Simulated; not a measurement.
**Sn: response to strain**

Aim: deform Sn (z strained by +1 % at fixed volume) and compute stress, forces and field gradients with LAPW, PAW and all-electron datasets made for the crystal.

Computed with an electronic-structure code (DFT PBE, scalar-relativistic, unless a step's input says otherwise).

## Step 1: The starting structure

It takes space group I4/mmm (No. 139, tetragonal). Conventional cell: a = 3.181 Å, b = 3.181 Å, c = 5.831 Å, α = 90.00°, β = 90.00°, γ = 90.00°. Sn (site symmetry 4/mmm) is surrounded by 4 Sn at 3.18 Å.

Structure file:

```xyz
1
Lattice="-1.5907 1.5907 2.9156 1.5907 -1.5907 2.9156 1.5907 1.5907 -2.9156" Properties=species:S:1:pos:R:3 pbc="T T T"
Sn    0.0000    0.0000    0.0000
```

## Step 2: The deformed structure

Space group I4/mmm before, I4/mmm after.

## Step 3: All-electron LAPW

File input.yaml:

```yaml
crystal:
  lattice:
    - [-1.5828554103, 1.5828554103, 2.9448065]
    - [1.5828554103, -1.5828554103, 2.9448065]
    - [1.5828554103, 1.5828554103, -2.9448065]
  atoms:
    - { symbol: Sn, position: [0.0, 0.0, 0.0] }
kpoints:
  mp_grid: { grid: [18, 18, 18] }
scf:
  occupations: { method: fermi_dirac, width: 0.03 }
hamiltonian:
  xc: pbe
  pseudopotentials: { kind: all_electron, lapw: { basis_error: 0.001 } }
output:
  forces: true
  stress: true
  eigenvalues: true
```

Started as:

```sh
$ dft run input.yaml --threads 1 --pin off --max-ram 2048MiB --backend cpu --events-out ev --progress --plain --runs-dir out
```

What it wrote (excerpt; [...] marks lines left out):

```text
LAPW: plane waves up to 7.024 Å⁻¹, error target 1.0e-3 eV per atom; small_component_spin mean_spin; Sn in spheres of 1.583 Å, 22 of its electrons in bands, Dirac shells []
[...]
Pseudopotentials: kind: all_electron
Pseudopotential: Sn, LAPW, valence charge 22, Koelling and Harmon's equation, gaussian nucleus
Functional definition: PBE
[...]
Crystal: 1 atoms, lattice volume = 29.512 Å³
Basis set: ecut = 187.94864082004258 eV, 179 PW (Γ), FFT grids on a1+a3, a2+a3, a3, exchange–correlation at level 2
Bands: 15, of which v1, the nominal top of the filled ones, is band 11 counted from 1 (10 counted from 0)
Symmetry: 16 space group operations
Space group: I4/mmm (ITA 139), of the structure as read, at distance tolerance 3.1e-5 Å
k-points: 480 of 5832
[...]
SCF iter   1: F=—  HF=-168089.337765 eV  |F-HF|=—  |Δ(HF+E_count)|=         —  Δρ=7.41e-3  dr2=1.51e-2  ethr=6.83e-5  ⟨swp⟩=3.2  Hψ=50592  notcnv=0
[...]
SCF iter   7: F=-168089.325426 eV  HF=-168089.325426 eV  |F-HF|=1.27e-8  |Δ(HF+E_count)|=   2.88e-7  Δρ=1.40e-5  dr2=9.23e-8  ethr=5.32e-9  ⟨swp⟩=2.3  Hψ=20862  notcnv=0
[...]
SCF converged after 7 iterations
Free energy (F): -168089.325426 eV
[...]
E sigma→0 (E₀):  -168089.324596 eV
Entropy (-TS):   -0.001660 eV (-1.660 meV/atom)
Fermi energy:    12.421034 eV
[...]
--- Forces (eV/Å), atoms counted from 1 ---
  atom   1  Sn     0.00000000     0.00000000     0.00000000
[...]
--- Stress (GPa, compression-positive) ---
       -0.440284      -0.000000      -0.000000
       -0.000000      -0.440284       0.000000
       -0.000000       0.000000      -3.706149
  P = ⅓ Tr σ = -1.5289 GPa (-15.289 kbar)
--- Band table (eV; the first three rows and the last of 480) ---
  k-point 0: bands = ["-117.0830", "-72.8870", "-72.8527", "-72.8527", "-9.2526", "-9.1656", "-9.0706", "-9.0706", "-8.9850", "1.8191", "17.9623", "19.7092", "19.7092", "22.6213", "23.4339"]
[...]
```

Run time: 16 s. Hardware: 1 thread of Intel Xeon 6975P-C (Granite Rapids), shared host; peak memory 0.55 GiB.

This run gives: pressure -1.53 GPa; no gap.

## Step 4: PAW on the default files

Edit input.yaml of step 3 so:

```diff
@@ -13,3 +13,3 @@
   xc: pbe
-  pseudopotentials: { kind: all_electron, lapw: { basis_error: 0.001 } }
+  pseudopotentials: { kind: paw }
 output:
@@ -18 +18,6 @@
   eigenvalues: true
+  efg: { contact_densities: true }
+  write_density: true
+  write_potential: true
+  elf: true
+  volumetric_format: npy
```

Started as:

```sh
$ dft run input.yaml --threads 1 --pin off --max-ram 2048MiB --backend cpu --events-out ev --progress --plain --runs-dir out
```

What it wrote (excerpt; [...] marks lines left out):

```text
Sn: output.efg is read without spin–orbit coupling, which moves field gradients at and beside such atoms by some per cent and up to a factor of two; PAW files take it under magnetization.noncollinear and magnetization.spin_orbit
[...]
Pseudopotentials: kind: paw
Pseudopotential: Sn, paw, valence charge 14, recommended cutoff 420 eV (normal)
[... 1 set-up line as earlier in the session ...]
[...]
Crystal: 1 atoms, lattice volume = 29.512 Å³
Basis set: ecut = 420 eV, 581 PW (Γ), exchange–correlation on 50×50×50 points (8 copies of the dense FFT grid, shifted against one another)
Bands: 11, of which v1, the nominal top of the filled ones, is band 7 counted from 1 (6 counted from 0)
[... 2 set-up lines as earlier in the session ...]
k-points: 480 of 5832
[...]
SCF converged after 6 iterations
Free energy (F): -6024.102678 eV
[...]
E sigma→0 (E₀):  -6024.101847 eV
Entropy (-TS):   -0.001661 eV (-1.661 meV/atom)
Fermi energy:    9.716921 eV
[...]
--- Forces (eV/Å), atoms counted from 1 ---
  atom   1  Sn     0.00000000    -0.00000000    -0.00000000
[...]
--- Stress (GPa, compression-positive) ---
       -0.440740      -0.000000      -0.000000
       -0.000000      -0.440740      -0.000000
       -0.000000       0.000000      -3.708696
  P = ⅓ Tr σ = -1.5301 GPa (-15.301 kbar)
--- PAW observables at the nuclei: V_zz in 10²¹ V/m², potentials from the cell's mean, atoms counted from 1 ---
  atom   1  Sn V_zz =    +9.277642   η = 0.0000   by run symmetry: allowed
            electrostatic potential = -8173.151067 V   contact ρ = 1236435.755566 e/Å³
--- Band table (eV; the first three rows and the last of 480) ---
  k-point 0: bands = ["-11.9533", "-11.8701", "-11.7741", "-11.7741", "-11.6855", "-0.8852", "15.2578", "17.0065", "17.0065", "19.9179", "20.7312"]
[...]
```

It took 5.9 s on 1 thread of Intel Xeon 6975P-C (Granite Rapids), shared host; peak memory 0.51 GiB.

Read from it: pressure -1.53 GPa; no gap; Vzz Sn 9.28 (η = 0.00) (10²¹ V/m²).

The fields are shown in the conventional cell of this run's space group, carried over from its grid by interpolation.

Density in a lattice plane of the grid's cell (edges 3.17 and 5.89 Å, at 0.000 of the third edge), which holds Sn.

Ten even steps from '0' (0.06 e/Å³) to '9' (16.55 e/Å³):
```
642000000024
210000000001
000000000000
000000000000
000000000000
000000000000
000000000000
000000000000
000000000000
000000000000
000000000000
000000000000
000000000000
000000000000
000000000000
000000000000
000000000000
210000000001
642000000024
972000000027
```
Columns run along the first of these edges and rows up along the second, over one cell in 12 and 20 even steps from the bottom left corner. Atoms in the plane (fractional): Sn at (0.00, 0.00).

ELF in the same plane.

Ten even steps from ' ' (0.00) to '@' (0.44):
```
    --##%%@@@@@@%%##--  
--==**##%%%%%%%%%%##**==
########%%######%%######
########**++++++**######
##****++++======++++****
==========++++++========
::::--==++**##**++==--::
::::--++##%%%%%%##++--::
::::==**%%@@@@@@%%**==::
::::==**%%@@@@@@%%**==::
::::==**%%@@@@@@%%**==::
::::--++##%%%%%%##++--::
::::--==++**##**++==--::
==========++++++========
##****++++======++++****
########**++++++**######
########%%######%%######
--==**##%%%%%%%%%%##**==
    --##%%@@@@@@%%##--  
    ::**##@@@@@@##**::  
```
Columns run along the first of these edges and rows up along the second, over one cell in 12 and 20 even steps from the bottom left corner. Atoms in the plane (fractional): Sn at (0.00, 0.00).

Both are smooth fields of the valence electrons: close to the nuclei they are not physical.

## Step 5: Datasets made for this crystal

Edit input.yaml of step 4 so:

```diff
@@ -13,3 +13,3 @@
   xc: pbe
-  pseudopotentials: { kind: paw }
+  pseudopotentials: { kind: all_electron, datasets: crystal }
 output:
@@ -19,5 +19 @@
   efg: { contact_densities: true }
-  write_density: true
-  write_potential: true
-  elf: true
-  volumetric_format: npy
```

Started as:

```sh
$ dft run input.yaml --threads 1 --pin off --max-ram 2048MiB --backend cpu --events-out ev --progress --plain --runs-dir out
```

What it wrote (excerpt; [...] marks lines left out):

```text
[...]
Sn: output.efg is read without spin–orbit coupling, which moves field gradients at and beside such atoms by some per cent and up to a factor of two; PAW files take it under magnetization.noncollinear and magnetization.spin_orbit
[...]
[... 1 set-up line as earlier in the session ...]
Pseudopotential: Sn, paw, valence charge 14, recommended cutoff 240 eV (normal), Koelling and Harmon's equation, gaussian nucleus
[... 1 set-up line as earlier in the session ...]
[...]
Crystal: 1 atoms, lattice volume = 29.512 Å³
Basis set: ecut = 240 eV, 251 PW (Γ), exchange–correlation on 40×40×40 points (8 copies of the dense FFT grid, shifted against one another)
Bands: 11, of which v1, the nominal top of the filled ones, is band 7 counted from 1 (6 counted from 0)
[... 2 set-up lines as earlier in the session ...]
k-points: 480 of 5832
[...]
In the spheres:  the bands' charges fall short by 8.7e-7 e at most (sound up to 1e-3)
Fermi energy:    12.420985 eV
[...]
  The terms above E_closure are by the made datasets' own strengths, without shells solved beside the bands.
--- Forces (eV/Å), atoms counted from 1 ---
  atom   1  Sn    -0.00000000    -0.00000000    -0.00000000
[...]
--- Stress (GPa, compression-positive) ---
       -0.440887      -0.000000      -0.000000
       -0.000000      -0.440887       0.000000
       -0.000000       0.000000      -3.707920
  P = ⅓ Tr σ = -1.5299 GPa (-15.299 kbar)
--- PAW observables at the nuclei: V_zz in 10²¹ V/m², potentials from the cell's mean, atoms counted from 1 ---
  atom   1  Sn V_zz =    +9.441412   η = 0.0000   by run symmetry: allowed
            electrostatic potential = -8173.120120 V   contact ρ = 1236347.878867 e/Å³
--- Band table (eV; the first three rows and the last of 480) ---
  k-point 0: bands = ["-9.2533", "-9.1651", "-9.0704", "-9.0704", "-8.9856", "1.8190", "17.9625", "19.7090", "19.7090", "22.6212"]
[...]
```

Run time: 14 s. Hardware: 1 thread of Intel Xeon 6975P-C (Granite Rapids), shared host; peak memory 0.6 GiB.

Read from it: pressure -1.53 GPa; no gap; Vzz Sn 9.44 (η = 0.00) (10²¹ V/m²).

## Step 6: Side by side

Stress (GPa, compression positive):

```csv
method,xx,yy,zz,yz,xz,xy
LAPW,-0.44,-0.44,-3.71,0.00,0.00,0.00
PAW,-0.44,-0.44,-3.71,0.00,0.00,0.00
crystal datasets,-0.44,-0.44,-3.71,0.00,0.00,0.00
```

| method | pressure (GPa) | Vzz Sn (10²¹ V/m²) | SCF cycles, by the record's count | time |
| --- | --- | --- | --- | --- |
| LAPW | -1.53 | – | 7 | 16 s |
| PAW | -1.53 | 9.28 | 6 | 5.9 s |
| crystal datasets | -1.53 | 9.44 | 9 | 14 s |

## Step 7: Outcome

```
                                 quantity                                              value
                                 pressure  LAPW -1.53, PAW -1.53, crystal datasets -1.53 GPa
largest shear or deviatoric stress (LAPW)                                           2.18 GPa
```

**Reading.** The largest part of the stress beyond the pressure is 2.18 GPa in size, in the zz component. No run of the undeformed cell stands beside it, so pressure and stress hold what the given cell had before the change, as far as its symmetry allows. PAW: stress within 0.01 GPa of LAPW. Crystal datasets: stress within 0.01 GPa of LAPW.
